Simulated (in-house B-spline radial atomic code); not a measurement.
# Pu⁷²⁺: ionisation energy by several methods

Wanted: one ionisation energy, Pu⁷²⁺ to configuration [Ar] 3d3, up the ladder of functionals.

Program: in-house B-spline radial atomic code version 1. Level of theory: scalar-relativistic (X2C), several functionals, spin-polarised; spherical all-electron atom at the radial basis limit. These are calculated values, not measurements, unless marked.

## Step 1: The atom as given

- element: plutonium (Z = 94)
- charge: +72
- electrons: 22
- configuration: [Ar] 3d4
- nucleus: Fermi, rms radius 5.895 fm

Outer shells as boxes (Hund's rule):

[Ar] 3d4
```
[Ar] core
3d [↑ ][↑ ][↑ ][↑ ][  ]
```

Where spins are not typed, each open shell is filled with up spins first.

## Step 2: Hartree-Fock

Settings, as recorded:

```ini
Z = 94
electrons = 22.0
configuration = [Ar] 3d4
hamiltonian = x2c
method = hf
spin_polarised = True
nucleus = fermi
rms_radius = 5.8948
mass_number = 244
atomic_mass = 244.064204401
speed_of_light = 137.035999084
```

Main fields of the result record, rounded:

```text
status: converged
scf [iteration, energy, orbital gradient]:
  - [1, -23702.8778636, 15.4]
  - [2, -23775.2360487, 0.571]
  - [3, -23775.4434737, 0.267]
  - [4, -23775.4892181, 0.125]
  - [5, -23775.5021209, 0.00777]
  - [6, -23775.5021684, 4.29e-05]
  - [7, -23775.5021684, 7.78e-07]
energy [hartree]: {"total": -23775.5021684, "kinetic": 30592.3179953, "nuclear": -56775.191365, "coulomb": 2691.2430283, "exact_exchange": -283.871826999}
orbitals [hartree, bohr; first row names the columns]:
  - ["name", "occ", "eps", "<r>", "<r^2>", "<1/r>", "r_max"]
  - ["1s up", 1.0, -4714.508, 0.012261, 0.0002182, 148.25, 0.0067277]
  - ["1s down", 1.0, -4714.4739, 0.01226, 0.00021818, 148.26, 0.0067277]
  - ["2s up", 1.0, -1061.3938, 0.054116, 0.0035417, 35.795, 0.046355]
  - ["2s down", 1.0, -1059.694, 0.054039, 0.003531, 35.855, 0.04632]
  - ["2p up", 3.0, -918.21913, 0.050754, 0.0031711, 25.645, 0.039114]
  - ["2p down", 3.0, -916.35255, 0.050633, 0.0031545, 25.694, 0.03906]
  - ["3s up", 1.0, -405.66104, 0.13644, 0.021415, 13.217, 0.12916]
  - ["3s down", 1.0, -403.42873, 0.13672, 0.021496, 13.154, 0.12925]
  - ["3p up", 3.0, -364.38169, 0.13852, 0.022321, 10.495, 0.13045]
  - ["3p down", 3.0, -361.76175, 0.13896, 0.02245, 10.435, 0.1306]
  - ["3d up", 4.0, -331.70654, 0.12535, 0.018166, 9.4495, 0.10557]
sum_r [bohr^k]: {"-1": 649.1364, "1": 2.043832, "2": 0.2763721}
ionisation_energy [hartree]: 331.617247
```

Run time: 0.23 s. Hardware: 1 thread, shared host.

The run also solves the next ion with the same method; the record keeps the difference, ionisation_energy.

## Step 3: RPBE, a GGA

Settings: those of step 2 with these lines changed.

```diff
@@ -4,3 +4,3 @@
 hamiltonian = x2c
-method = hf
+method = rpbe,pbe
 spin_polarised = True
```

Result record:

```text
status: converged
iterations: 7
energy [hartree]: {"total": -23781.2543829, "kinetic": 30617.8938042, "nuclear": -56800.8858016, "coulomb": 2694.9933472, "xc": -293.25573276}
orbitals [hartree, bohr; first row names the columns]:
  - ["name", "occ", "eps", "<r>"]
  - ["1s up", 1.0, -4681.2647, 0.012265]
  - ["1s down", 1.0, -4681.2575, 0.012265]
  - ["2s up", 1.0, -1048.7674, 0.054157]
  - ["2s down", 1.0, -1047.8121, 0.054114]
  - ["2p up", 3.0, -907.84969, 0.050765]
  - ["2p down", 3.0, -907.04065, 0.050713]
  - ["3s up", 1.0, -400.07389, 0.13648]
  - ["3s down", 1.0, -398.86831, 0.13667]
  - ["3p up", 3.0, -359.98018, 0.13858]
  - ["3p down", 3.0, -358.80172, 0.13882]
  - ["3d up", 4.0, -328.1054, 0.12532]
sum_r [bohr^k]: {"-1": 649.5111, "1": 2.043839, "2": 0.2764098}
ionisation_energy [hartree]: 331.458635
```

Run time: 0.15 s. Hardware: 1 thread, shared host.

## Step 4: exchange-only LDA

Settings: those of step 3 with these lines changed.

```diff
@@ -4,3 +4,3 @@
 hamiltonian = x2c
-method = rpbe,pbe
+method = lda,
 spin_polarised = True
```

Result record:

```text
status: converged
iterations: 7
energy [hartree]: {"total": -23759.2108189, "kinetic": 30571.1863069, "nuclear": -56753.4139158, "coulomb": 2694.05331775, "xc": -271.036527714}
orbitals [hartree, bohr; first row names the columns]:
  - ["name", "occ", "eps", "<r>"]
  - ["1s up", 1.0, -4676.8494, 0.012278]
  - ["1s down", 1.0, -4676.8209, 0.012277]
  - ["2s up", 1.0, -1047.8225, 0.054203]
  - ["2s down", 1.0, -1046.8251, 0.054167]
  - ["2p up", 3.0, -907.54107, 0.050778]
  - ["2p down", 3.0, -906.67956, 0.050733]
  - ["3s up", 1.0, -399.6261, 0.13659]
  - ["3s down", 1.0, -398.39018, 0.13675]
  - ["3p up", 3.0, -359.72877, 0.13862]
  - ["3p down", 3.0, -358.52535, 0.13884]
  - ["3d up", 4.0, -327.93613, 0.12532]
sum_r [bohr^k]: {"-1": 648.8674, "1": 2.044439, "2": 0.2765746}
ionisation_energy [hartree]: 331.292668
```

It took 0.14 s on 1 thread, shared host.

## Step 5: All methods side by side

| method | rung | total energy (hartree) | ΔSCF (eV) | −ε highest (eV) | ΔSCF less tabulated (eV) |
| --- | --- | --- | --- | --- | --- |
| exchange-only LDA | LDA | -23759.2108 | 9014.93 | 8923.60 (3d up) | -115.07 |
| RPBE | GGA | -23781.2544 | 9019.45 | 8928.20 (3d up) | -110.55 |
| Hartree-Fock | Hartree-Fock | -23775.5022 | 9023.76 | 9026.19 (3d up) | -106.24 |

What this shows: Tables give 9130 ± 70 eV (tabulated theoretical; NIST Atomic Spectra Database) for the ionisation energy. Hartree-Fock misses by -106.24 eV, the least, and exchange-only LDA by -115.07 eV (1.3 %), the most. All methods miss on the same side by much the same amount, which points to something that they share. Relativistic terms that these runs lack, spin-orbit coupling above all, can be far larger than the gaps between close methods, so the nearest may be so by luck. Spin-orbit coupling is left out. Open shells are averaged (over orientations, and over spins where the run is restricted), while tables refer to the lowest levels.

Members of this set that are not shown: 4 used exact exchange with fractional occupations of an open shell, which is unsound here.

What each method cost (CPU seconds, one thread, shared host; runs marked * also made radial tables):

| method | CPU time | miss (eV) |
| --- | --- | --- |
| exchange-only LDA | 0.14 s | -115.07 |
| RPBE | 0.15 s | -110.55 |
| Hartree-Fock | 0.23 s | -106.24 |
